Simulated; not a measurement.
# Zr2Ga: from the listed structure to its properties, part 2 of 2

This session takes Zr2Ga and sets out to relax cell and atoms, compute bands, density of states and charges and compare with the cell as listed.

DFT r2SCAN, scalar-relativistic, plane waves, PAW.

### 4 Bands, states and charges

input.yaml reads:

```yaml
crystal:
  lattice:
    - [-3.3521172213, 3.3521172213, 2.7162440823]
    - [3.3521172213, -3.3521172213, 2.7162440823]
    - [3.3521172213, 3.3521172213, -2.7162440823]
  atoms:
    - { symbol: Zr, position: [0.153770335, 0.653770335, 0.80754067] }
    - { symbol: Zr, position: [0.653770335, 0.846229665, 0.5] }
    - { symbol: Zr, position: [0.846229665, 0.346229665, 0.19245933] }
    - { symbol: Zr, position: [0.346229665, 0.153770335, 0.5] }
    - { symbol: Ga, position: [0.75, 0.75, 0.0] }
    - { symbol: Ga, position: [0.25, 0.25, 0.0] }
basis:
  ecutwfc: 500
kpoints:
  mp_grid: { grid: [8, 8, 8] }
  band_path:
    path:
      - [[0.0, 0.0, 0.0], [0.0, 0.0, 0.5], [-0.5, 0.5, 0.5], [0.0, 0.0, 0.0], [0.41414936, 0.41414936, -0.41414936]]
      - [[-0.41414936, 0.58585064, 0.41414936], [-0.5, 0.5, 0.5]]
      - [[0.0, 0.0, 0.5], [0.25, 0.25, 0.25], [0.0, 0.5, 0.0], [0.0, 0.0, 0.0]]
    npoints: 14
hamiltonian:
  xc: r2scan
scf:
  occupations: { method: gaussian, width: 0.1 }
  n_extra_bands: 15
output:
  forces: true
  stress: true
  eigenvalues: true
  populations: true
  dos: { projected: true, de: 0.02, nscf_kmesh: { grid: [12, 12, 12] } }
  bader: true
  write_density: true
  write_potential: true
  elf: true
  volumetric_format: npy
```

On the command line:

```sh
$ dft run input.yaml --threads 1 --pin off --max-ram 2560MiB --backend cpu --events-out ev --progress --plain --runs-dir out
```

The log of the run:

```text
Warning: RAYON_NUM_THREADS=1 ignored (pool sized by the plan → 1); use --threads N
scf.n_extra_bands = 15 over 37 filled bands (N_el = 74.0): the run solves 52 bands
Engine: dft, aarch64-unknown-linux-gnu
Pseudopotentials: kind: paw
Pseudopotential: Zr, paw, valence charge 12, recommended cutoff 500 eV (meta_gga), Zr.paw
Pseudopotential: Ga, paw, valence charge 13, recommended cutoff 500 eV (meta_gga), Ga.paw
Functional definition: r2SCAN
  parameter k0 = 0.174
  parameter k1 = 0.065
  parameter a1 = 4.9479
  exchange = r2scan_x(k0 = k0, k1 = k1, a1 = a1)
  correlation = r2scan_c
Crystal: 6 atoms, lattice volume = 122.086 Å³
Basis set: ecut = 500 eV, 3073 PW (Γ), exchange–correlation on 160×160×160 points (64 copies of the dense FFT grid, shifted against one another)
Bands: 52, of which v1, the nominal top of the filled ones, is band 37 counted from 1 (36 counted from 0)
Symmetry: 16 space group operations
Space group: I4/mcm (ITA 140), of the structure as read, at distance tolerance 5.0e-5 Å
k-points: 59 of 512
Non-local potential: Zr, projectors of the file, l = 0: 3, l = 1: 2, l = 2: 2, l = 3: 2
Non-local potential: Ga, projectors of the file, l = 0: 2, l = 1: 2, l = 2: 3, l = 3: 1
PAW form: soft (Blöchl's): semilocal exchange-correlation on the pseudo side does not see the compensation charge
PAW frozen core: Zr, regenerated for the run's functional (the file was generated under x = pbe(κ = 0.804, μ = 0.2195149727645171), c = pbe(β = 0.06672455060314922))
PAW frozen core: Ga, regenerated for the run's functional (the file was generated under x = pbe(κ = 0.804, μ = 0.2195149727645171), c = pbe(β = 0.06672455060314922))
PAW one-centre angular grid: Zr, 590 points (default); XC on 160 Gauss nodes
PAW one-centre angular grid: Ga, 590 points (default); XC on 160 Gauss nodes
Initial density: superposition of atomic densities (neutral atoms: chi_scale 0, normalization atom), corrected by the library's trained network
Initial wavefunctions: pseudopotential atomic-orbital guess
Functional: x = r2scan, c = r2scan; τ floored in thin density (d = 2e-4 eV/Å³)
SCF iter   1: F=—  HF=-24363.790183 eV  |F-HF|=—  |Δ(HF+E_count)|=         —  Δρ=8.46e-3  dr2=9.21e-2  dr2_τ=2.90e-2  ethr=1.77e-3  ⟨swp⟩=5.6  Hψ=11759  notcnv=0  defer=69
preconditioner: auto → Kerker (q_TF=auto, 2.510 Å⁻¹)  [metal: Δε(μ)=0.013 eV  Ē_g=11.726 eV  σ=0.100 eV  W_gap=0.07  n_scr=34 (ndim 8)  ℏωp=21.8 eV  f_vac=0.000  D(μ)=4.64/eV (n_scr^D=34)]
SCF iter   2: F=—  HF=-24363.879058 eV  |F-HF|=—  |Δ(HF+E_count)|=   8.89e-2  Δρ=4.24e-3  dr2=2.17e-2  dr2_τ=8.49e-4  ethr=1.24e-4  ⟨swp⟩=2.0  Hψ=6069  notcnv=0  defer=483
SCF iter   3: F=—  HF=-24363.877480 eV  |F-HF|=—  |Δ(HF+E_count)|=   1.58e-3  Δρ=2.40e-3  dr2=7.43e-3  dr2_τ=3.13e-4  ethr=2.93e-5  ⟨swp⟩=2.2  Hψ=4024  notcnv=0  defer=483
SCF iter   4: F=—  HF=-24363.877116 eV  |F-HF|=—  |Δ(HF+E_count)|=   3.64e-4  Δρ=4.80e-4  dr2=2.03e-4  dr2_τ=1.74e-5  ethr=1.00e-5  ⟨swp⟩=2.8  Hψ=4736  notcnv=0  defer=483
SCF iter   5: F=—  HF=-24363.877261 eV  |F-HF|=—  |Δ(HF+E_count)|=   1.45e-4  Δρ=1.57e-4  dr2=2.57e-5  dr2_τ=8.64e-7  ethr=2.75e-7  ⟨swp⟩=2.6  Hψ=4691  notcnv=0  defer=483
SCF iter   6: F=—  HF=-24363.877280 eV  |F-HF|=—  |Δ(HF+E_count)|=   1.90e-5  Δρ=3.00e-5  dr2=8.69e-7  dr2_τ=5.58e-8  ethr=3.47e-8  ⟨swp⟩=2.1  Hψ=4451  notcnv=0  defer=483
SCF iter   7: F=—  HF=-24363.877281 eV  |F-HF|=—  |Δ(HF+E_count)|=   5.46e-7  Δρ=1.03e-5  dr2=1.13e-7  dr2_τ=3.32e-9  ethr=1.35e-10  ⟨swp⟩=13.2  Hψ=21948  notcnv=0
SCF iter   8: F=-24363.877281 eV  HF=-24363.877281 eV  |F-HF|=1.10e-8  |Δ(HF+E_count)|=   3.57e-8  Δρ=4.67e-6  dr2=2.35e-8  dr2_τ=7.78e-10  ethr=1.35e-10  ⟨swp⟩=7.0  Hψ=15603  notcnv=0
SCF 1 converged in 8 iterations: F = -24363.877281 eV  dr2 = 2.35e-8
NSCF: frozen V_eff on 115 k-points
NSCF: frozen V_eff on 163 k-points
SCF converged after 8 iterations
Free energy (F): -24363.877281 eV
Harris-Foulkes:  -24363.877281 eV  (|F-HF|=1.10e-8)
Internal energy: -24363.854749 eV  (E = F + TS)
E sigma→0 (E₀):  -24363.866015 eV
Entropy (-TS):   -0.022532 eV (-3.755 meV/atom)
Fermi energy:    13.168505 eV
--- Per-component energies (eV) ---
  E_band       = -417.868712
  E_kinetic    = 1559.626241
  E_local      = -6125.038949  (includes V_loc(G=0)·N_el)
  E_nonlocal   = 1163.125094
  E_hartree    = 2525.992704
  E_xc         = -749.934887
  E_vxc        = -966.757994  (∫ρ·V_xc dr)
  E_paw        = -15882.010608  (= ΣΔE_a)
  E_vpaw       = -1157.107259  (= ΣTr[D̂ρ^β])
  E_aug_tail   = -0.000049  (compensation charges beyond the density's cutoff)
  E_vtau       = 56.298838  (kinetic-family band-sum trace: ∫τ·v_τ [+ j·A + Jᵃ·Aᵃ] dr)
  E_ewald      = -6853.649190
  E_core_change = -1.965106  (= ΣΔE_core)
  E_smearing   = -0.022532  (= −TS)
  E_closure    = -0.000000  (closes the sum)
  Σ components = -24363.877281   (vs F -24363.877281, Δ=0.00e0)
--- Forces (eV/Å), atoms counted from 1 ---
  atom   1  Zr    -0.00200813    -0.00200813     0.00000000
  atom   2  Zr     0.00200813    -0.00200813     0.00000000
  atom   3  Zr     0.00200813     0.00200813     0.00000000
  atom   4  Zr    -0.00200813     0.00200813     0.00000000
  atom   5  Ga     0.00000000    -0.00000000     0.00000000
  atom   6  Ga     0.00000000     0.00000000     0.00000000
  max |Σ_I F_I| component: 6.77e-17 eV/Å
--- Stress (GPa, compression-positive) ---
        0.016701       0.000000       0.000000
        0.000000       0.016701       0.000000
        0.000000      -0.000000       0.012682
  P = ⅓ Tr σ = 0.0154 GPa (0.154 kbar)
--- Band table (eV; the first three rows and the last of 59) ---
  k-point 0: bands = ["-36.9354", "-36.8621", "-36.7893", "-36.7893", "-14.5719", "-14.5495", "-14.3098", "-14.3098", "-14.2662", "-14.2662", "-14.2185", "-14.1718", "-14.1347", "-13.8860", "-13.8494", "-13.8494", "-1.3721", "-1.2270", "-1.2270", "-1.0757", "-1.0553", "-1.0512", "-1.0336", "-1.0007", "-1.0007", "-0.9175", "4.3829", "8.5906", "10.8234", "11.1310", "11.4331", "11.4331", "12.0858", "12.2304", "12.2304", "12.5855", "12.5855", "12.8638", "14.9687", "15.0528", "15.4955", "15.5959", "15.5959", "16.8539", "16.8539", "16.9211", "17.8730", "18.8635", "19.1884", "19.2638", "19.6595", "19.8494"]
  k-point 1: bands = ["-36.9320", "-36.8618", "-36.7932", "-36.7893", "-14.5619", "-14.5570", "-14.3184", "-14.3086", "-14.2928", "-14.2668", "-14.1648", "-14.1611", "-14.1424", "-13.8906", "-13.8715", "-13.8498", "-1.3719", "-1.2283", "-1.2244", "-1.0757", "-1.0572", "-1.0508", "-1.0350", "-1.0008", "-0.9999", "-0.9165", "4.4856", "8.6497", "10.3564", "10.8944", "11.6806", "11.7192", "12.0994", "12.1476", "12.2188", "12.5147", "12.6486", "12.8709", "14.9940", "15.1358", "15.4174", "15.4487", "15.4594", "16.8289", "17.0475", "17.1595", "17.9177", "18.7326", "19.0139", "19.0654", "19.2713", "19.7698"]
  k-point 2: bands = ["-36.9234", "-36.8599", "-36.8039", "-36.7893", "-14.5742", "-14.5248", "-14.3754", "-14.3012", "-14.2680", "-14.2668", "-14.1766", "-14.1368", "-14.0880", "-13.9233", "-13.9050", "-13.8510", "-1.3712", "-1.2313", "-1.2178", "-1.0756", "-1.0623", "-1.0497", "-1.0382", "-1.0011", "-0.9981", "-0.9141", "4.7597", "8.8048", "9.6662", "10.6139", "11.4991", "11.9744", "12.1490", "12.1849", "12.3219", "12.5287", "12.7833", "12.7977", "15.0030", "15.1346", "15.1749", "15.3845", "15.4784", "16.8456", "17.2887", "17.5839", "18.0430", "18.3188", "18.5127", "18.6519", "19.4338", "19.4465"]
  k-point 58: bands = ["-36.8719", "-36.8487", "-36.8283", "-36.8283", "-14.5921", "-14.5415", "-14.3718", "-14.3248", "-14.2391", "-14.2391", "-14.1393", "-14.0616", "-13.9768", "-13.9768", "-13.9725", "-13.9725", "-1.3681", "-1.2158", "-1.2158", "-1.0867", "-1.0722", "-1.0502", "-1.0447", "-0.9972", "-0.9972", "-0.9046", "5.8597", "9.2315", "9.6998", "9.7433", "9.7433", "11.8516", "12.0918", "12.0918", "12.6406", "12.8524", "13.4667", "13.7178", "14.1570", "14.1570", "15.0067", "15.1387", "15.4582", "15.4582", "17.3571", "17.3974", "17.7496", "17.7496", "17.8713", "17.8713", "18.2812", "19.2495"]
--- Löwdin populations: 6 sites ---
  site symbol       q [e]
     0     Zr     11.5545
     1     Zr     11.5545
     2     Zr     11.5545
     3     Zr     11.5545
     4     Ga     13.7504
     5     Ga     13.7504
  spilling = 0.003800 (of n_electrons = 74.000000)
--- Bader charges: 6 sites ---
  site symbol  charge [e]  shift [e]
     0     Zr      0.7720     0.0000
     1     Zr      0.7720     0.0000
     2     Zr      0.7720     0.0000
     3     Zr      0.7720     0.0000
     4     Ga     -1.5446     0.0000
     5     Ga     -1.5434     0.0000
  estimated error of the sums over rays = 5.3e-4 e
```

Run time: 3.3 min. Hardware: 1 thread of Arm Neoverse V1, shared host; peak memory 1.1 GiB.

Site by site:

| atom | Löwdin electrons | Bader charge (e) | Bader volume (Å³) |
| --- | --- | --- | --- |
| Zr1 | 11.55 | +0.77 | 19.3 |
| Zr2 | 11.55 | +0.77 | 19.3 |
| Zr3 | 11.55 | +0.77 | 19.3 |
| Zr4 | 11.55 | +0.77 | 19.3 |
| Ga5 | 13.75 | -1.54 | 22.4 |
| Ga6 | 13.75 | -1.54 | 22.4 |

The Löwdin counts miss 0.28 of the 74 electrons, which the atomic orbitals do not span, so they are no charges.

From bands.tsv, the levels nearest the Fermi level at the path's corners, in eV from the Fermi level:

```
point  band 34  band 35  band 36  band 37  band 38  band 39  band 40  band 41
    Γ    -0.94    -0.94    -0.58    -0.58    -0.30     1.80     1.88     2.33
    X    -1.05    -0.92    -0.91    -0.15     0.26     1.50     1.73     1.82
    M    -1.08    -0.53    -0.32     0.30     0.55     0.99     0.99     1.84
    Γ    -0.94    -0.94    -0.58    -0.58    -0.30     1.80     1.88     2.33
    Z    -1.00    -0.46    -0.08    -0.01     1.11     1.11     1.19     1.47
   Z0    -1.00    -0.46    -0.08    -0.01     1.11     1.11     1.19     1.47
    M    -1.08    -0.53    -0.32     0.30     0.55     0.99     0.99     1.84
    X    -1.05    -0.92    -0.91    -0.15     0.26     1.50     1.73     1.82
    P    -0.61    -0.36    -0.36    -0.19    -0.19     0.60     0.60     2.79
    N    -0.45    -0.36    -0.36     0.24     0.24     0.65     0.65     2.25
    Γ    -0.94    -0.94    -0.58    -0.58    -0.30     1.80     1.88     2.33
```

Counts of states by energy window (eV from the Fermi level), total and by projection:

| from | to | total | Zr 5s | Zr 4d | Ga 4s | Ga 4p |
| --- | --- | --- | --- | --- | --- | --- |
| -8 | -7 | 1.45 | 0.25 | 0.17 | 0.80 | 0.16 |
| -7 | -6 | 0.78 | 0.07 | 0.15 | 0.35 | 0.18 |
| -6 | -5 | 0.65 | 0.04 | 0.17 | 0.27 | 0.15 |
| -5 | -4 | 0.78 | 0.08 | 0.25 | 0.27 | 0.15 |
| -4 | -3 | 1.67 | 0.45 | 0.43 | 0.08 | 0.61 |
| -3 | -2 | 2.75 | 0.41 | 1.22 | 0.08 | 0.92 |
| -2 | -1 | 4.06 | 0.34 | 2.53 | 0.07 | 1.01 |
| -1 | 0 | 9.41 | 0.31 | 7.05 | 0.10 | 1.59 |
| 0 | 1 | 3.27 | 0.16 | 2.61 | 0.02 | 0.33 |
| 1 | 2 | 4.18 | 0.13 | 3.73 | 0.01 | 0.14 |
| 2 | 3 | 4.35 | 0.04 | 3.97 | 0.01 | 0.20 |
| 3 | 4 | 4.75 | 0.07 | 4.32 | 0.02 | 0.21 |
| 4 | 5 | 6.21 | 0.07 | 5.53 | 0.18 | 0.25 |

The solved bands begin to run out at 5.5 eV, so nothing above is shown.

Below -8 eV lie 52 or so more states.

Axes a, b and c in the maps are those of this run's conventional cell (a, b, c = 6.704, 6.704, 5.432 Å).

Density in a lattice plane of the grid's cell (edges 6.70 and 6.70 Å, at 0.000 of the third edge), which holds Zr.

Ten even steps from '0' (0.14 e/Å³) to '9' (4.04 e/Å³):
```
000000135531000000000000
000001489973000000000000
000001697894000000000000
000001599983000000001100
000000246531000000246531
000000001100000001599983
000000000000000001697894
000000000000000001489973
000000000000000000135531
000000000000000000000000
013553100000000000000000
037998410000000000000000
049879610000000000000000
038999510000000110000000
013564200000013564200000
000110000000038999510000
000000000000049879610000
000000000000037998410000
000000000000013553100000
000000000000000000000000
```
Columns run along the first of these edges and rows up along the second, over one cell in 24 and 20 even steps from the bottom left corner. Atoms in the plane (fractional): Zr at (0.65, 0.15), Zr at (0.85, 0.65), Zr at (0.35, 0.85), Zr at (0.15, 0.35).

ELF in the same plane.

Values, 12 rows by 12 columns:
```
0.45 0.40 0.12 0.68 0.75 0.78 0.17 0.29 0.35 0.32 0.34 0.40
0.26 0.34 0.13 0.77 0.14 0.75 0.29 0.35 0.46 0.18 0.13 0.12
0.11 0.32 0.18 0.50 0.77 0.68 0.11 0.32 0.18 0.50 0.77 0.68
0.29 0.35 0.46 0.18 0.13 0.12 0.26 0.34 0.13 0.77 0.15 0.75
0.17 0.28 0.35 0.32 0.34 0.40 0.45 0.40 0.12 0.68 0.75 0.79
0.08 0.17 0.29 0.11 0.26 0.45 0.44 0.45 0.26 0.11 0.29 0.17
0.17 0.79 0.75 0.68 0.12 0.40 0.45 0.40 0.34 0.32 0.35 0.28
0.29 0.75 0.15 0.77 0.13 0.34 0.26 0.12 0.13 0.18 0.46 0.35
0.11 0.68 0.77 0.50 0.18 0.32 0.11 0.68 0.77 0.50 0.18 0.32
0.26 0.12 0.13 0.18 0.46 0.35 0.29 0.75 0.14 0.77 0.13 0.34
0.45 0.40 0.34 0.32 0.35 0.29 0.17 0.78 0.75 0.68 0.12 0.40
0.44 0.45 0.26 0.11 0.29 0.17 0.08 0.17 0.29 0.11 0.26 0.45
```
Columns run along the first of these edges and rows up along the second, over one cell in 12 and 12 even steps from the bottom left corner. Atoms in the plane (fractional): Zr at (0.65, 0.15), Zr at (0.85, 0.65), Zr at (0.35, 0.85), Zr at (0.15, 0.35).

Both are smooth fields of the valence electrons: close to the nuclei they are not physical.

The highest ELF values outside the cores: 0.73 between the atoms, 2.0 Å from Zr; 0.60 beside Ga, off the lines to its neighbours, 1.4 Å from Ga.

### 5 Back to the database's cell

input.yaml reads:

```yaml
crystal:
  lattice:
    - [-3.354, 3.354, 2.7185]
    - [3.354, -3.354, 2.7185]
    - [3.354, 3.354, -2.7185]
  atoms:
    - { symbol: Zr, position: [0.1543, 0.6543, 0.8086] }
    - { symbol: Zr, position: [0.6543, 0.8457, 0.5] }
    - { symbol: Zr, position: [0.8457, 0.3457, 0.1914] }
    - { symbol: Zr, position: [0.3457, 0.1543, 0.5] }
    - { symbol: Ga, position: [0.75, 0.75, 0.0] }
    - { symbol: Ga, position: [0.25, 0.25, 0.0] }
basis:
  ecutwfc: 500
kpoints:
  mp_grid: { grid: [8, 8, 8] }
hamiltonian:
  xc: r2scan
scf:
  occupations: { method: gaussian, width: 0.1 }
output:
  forces: true
  stress: true
  eigenvalues: true
  populations: true
```

On the command line:

```sh
$ dft run input.yaml --threads 1 --pin off --max-ram 2560MiB --backend cpu --events-out ev --progress --plain --runs-dir out
```

The log of the run, cut to the lines that bear on the results:

```text
[...]
SCF converged after 8 iterations
Free energy (F): -24363.876607 eV
[...]
E sigma→0 (E₀):  -24363.865109 eV
Entropy (-TS):   -0.022997 eV (-3.833 meV/atom)
Fermi energy:    13.139024 eV
[...]
--- Forces (eV/Å), atoms counted from 1 ---
  atom   1  Zr    -0.03721404    -0.03721404     0.00000000
  atom   2  Zr     0.03721404    -0.03721404     0.00000000
  atom   3  Zr     0.03721404     0.03721404     0.00000000
  atom   4  Zr    -0.03721404     0.03721404     0.00000000
  atom   5  Ga    -0.00000000     0.00000000     0.00000000
  atom   6  Ga    -0.00000000     0.00000000     0.00000000
[...]
--- Stress (GPa, compression-positive) ---
       -0.153252      -0.000000       0.000000
       -0.000000      -0.153252      -0.000000
        0.000000       0.000000      -0.171764
  P = ⅓ Tr σ = -0.1594 GPa (-1.594 kbar)
--- Band table (eV; the first three rows and the last of 59) ---
[...]
--- Löwdin populations: 6 sites ---
  site symbol       q [e]
     0     Zr     11.5528
     1     Zr     11.5528
     2     Zr     11.5528
     3     Zr     11.5528
     4     Ga     13.7532
     5     Ga     13.7532
  spilling = 0.003815 (of n_electrons = 74.000000)
```

It took 56 s on 1 thread of Arm Neoverse V1, shared host; peak memory 0.81 GiB.

Per atom:

```csv
atom,Löwdin electrons
Zr1,11.55
Zr2,11.55
Zr3,11.55
Zr4,11.55
Ga5,13.75
Ga6,13.75
```

The Löwdin counts miss 0.28 of the 74 electrons, which the atomic orbitals do not span, so they are no charges.

### 6 The listed cell with its atoms relaxed

input.yaml: that of step 5 with these lines changed.

```diff
@@ -24,2 +24,5 @@
   eigenvalues: true
-  populations: true
+relax:
+  adjacent_minimum: "off"
+  f_tol: 0.01
+  max_steps: 40
```

On the command line:

```sh
$ dft run input.yaml --threads 1 --pin off --max-ram 2560MiB --backend cpu --events-out ev --progress --plain --runs-dir out
```

The log of the run, cut to the lines that bear on the results:

```text
Warning: output.stress: scf.convergence.dr2_threshold = 1e-7 eV (the SCF's general default) is looser than the 6e-10 eV advised for a printed stress (1e-10 eV for each atom of the cell: 6). What an SCF threshold leaves in a stress goes as its square root, and in the free energy as the [...]
Warning: RAYON_NUM_THREADS=1 ignored (pool sized by the plan → 1); use --threads N
[...]
[... 4 set-up lines as earlier in the session ...]
[...]
Crystal: 6 atoms, lattice volume = 122.325 Å³
Basis set: ecut = 500 eV, 3089 PW (Γ), exchange–correlation on 160×160×160 points (64 copies of the dense FFT grid, shifted against one another)
Bands: 45, of which v1, the nominal top of the filled ones, is band 37 counted from 1 (36 counted from 0)
[... 2 set-up lines as earlier in the session ...]
[...]
  atom   2  Zr    -0.00036869     0.00036869    -0.00000000
  atom   3  Zr    -0.00036869    -0.00036869     0.00000000
  atom   4  Zr     0.00036869    -0.00036869    -0.00000000
  atom   5  Ga    -0.00000000     0.00000000     0.00000000
  atom   6  Ga    -0.00000000     0.00000000     0.00000000
[...]
--- Stress (GPa, compression-positive) ---
       -0.189444       0.000000      -0.000000
        0.000000      -0.189444      -0.000000
       -0.000000       0.000000      -0.245259
  P = ⅓ Tr σ = -0.2080 GPa (-2.080 kbar)
--- Band table (eV; the first three rows and the last of 59) ---
[...]
--- Relaxed structure (3 steps of the walk, 2 accepted, 0 SCFs on fresh bases) ---
  F+E_penalty+E_count = -24363.87712956 eV   max|allowed force component| = 3.796e-4 eV/Å
  atoms:
    - { symbol: Zr, position: [0.153774455511767, 0.6537744555117669, 0.8075489110235339] }
    - { symbol: Zr, position: [0.6537744555117669, 0.8462255444882328, 0.5] }
    - { symbol: Zr, position: [0.8462255444882331, 0.3462255444882331, 0.19245108897646596] }
    - { symbol: Zr, position: [0.346225544488233, 0.153774455511767, 0.5] }
    - { symbol: Ga, position: [0.7499999999999999, 0.7499999999999999, 5.387607694720254e-20] }
    - { symbol: Ga, position: [0.25, 0.25, 5.387607694720254e-20] }
```

Wall time 2.7 min (1 thread of Arm Neoverse V1, shared host); peak memory 0.84 GiB.

Step by step:

| step | E - E(step 1) (eV/cell) | largest force component (eV/Å) |
| --- | --- | --- |
| 1 | 0.0000 | 0.0372 |
| 2 | 0.0012 | 0.0697 |
| 3 | -0.0005 | 0.0004 |

Step 1 is the start. Step 2 was tried and not accepted.

### 7 Outcome

This closing draws on all 2 parts.

| quantity | value |
| --- | --- |
| relaxed cell (conventional) | a = 6.704 Å, b = 6.704 Å, c = 5.432 Å, α = 90.00°, β = 90.00°, γ = 90.00° |
| space group (0.01 Å) | I4/mcm (No. 140) |
| volume | 20.35 Å³/atom |
| formation energy (elements from runs with the same settings, not shown) | -0.54 eV/atom |
| gap | none (metal) |
| states at the Fermi level | 5.13 per eV per cell |
| Bader charges | Zr +0.77, Ga -1.54 e |
| listed cell | 0.2 meV/atom above the relaxed cell, -0.2 GPa, gap none (metal) |
| listed cell, atoms relaxed | 0.0 meV/atom above the relaxed cell, -0.2 GPa, gap none (metal) |

**Reading.** Relaxation left the volume within 0.5 % of the start. There is no gap at this level. Of the projected weight within 0.25 eV of the Fermi level, the largest part is Zr 4d (80 %). Charge transfer between the atoms is strong (Bader charges up to 1.5 e). 
